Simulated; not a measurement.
## TaTiCN under changes of volume

One of the cells (10.533 Å³/atom); the others are scaled copies at fixed shape and fractional positions:

```
Ta Ti N C
1.0
     1.54659    0.89292    5.08477
    -1.54659    0.89292    5.08477
     0.00000   -1.78584    5.08477
Ta Ti N C
1 1 1 1
Direct
  0.74694 0.74694 0.74694
  0.25439 0.25439 0.25439
  0.50071 0.50071 0.50071
  0.99796 0.99796 0.99796
```

The cell comes from a database or a generator and needn't be the stable form of this composition.

- Program: an electronic-structure code
- Functional: r2SCAN
- Potentials or basis: built-in PAW
- Cutoff: 500 eV (not typed: the program's choice for these potentials)
- k mesh: 10 × 10 × 10
- Occupations: fermi-dirac, width 0.05 eV
- Spin: no spin polarisation

| volume (Å³/atom) | energy over the lowest point (meV/atom) | pressure (GPa) | largest force (eV/Å) |
| --- | --- | --- | --- |
| 9.901 | 24.46 | 16.9 | 0.254 |
| 10.112 | 7.42 | 9.2 | 0.153 |
| 10.322 | 0.00 | 2.3 | 0.063 |
| 10.533 | 1.22 | -4.0 | 0.096 |
| 10.744 | 10.24 | -9.6 | 0.184 |
| 10.954 | ? | ? | ? |
| 11.165 | 48.60 | -19.2 | 0.337 |

**Question.** What does the run at 10.954 Å³/atom give?

**Answer.** Energy over the lowest point 26.26 meV/atom; pressure -14.6 GPa; largest force 0.264 eV/Å.

Worked out: A Birch-Murnaghan fit of order 3 (a polynomial in V^(-2/3)) to the other rows has its minimum at 10.40 Å³/atom with B0 = V·E''(V) = 313 GPa and B' = 4.1 at fixed shape and positions, which overstates the stiffness. It gives 26.21 meV/atom at 10.954 Å³/atom, against the run's 26.26, and -dE/dV = -14.7 GPa, against -14.6.

Energies are extrapolated to zero smearing.

Caveats: the PAW data sets come from PBE, with cores solved anew for the run's functional, which leaves a small shift of forces and pressure.

Timing: 7 timed runs behind this (r2SCAN single point; inputs of 4 atoms) took 20 to 32 s of wall time each (median 25 s), on 2 threads of Arm Neoverse N1. Launch command: `dft run input.yaml --threads 2 --pin off --max-ram 5632MiB --backend cpu --events-out ev --progress --plain --runs-dir out`. The hosts were shared, and the program was a development build.
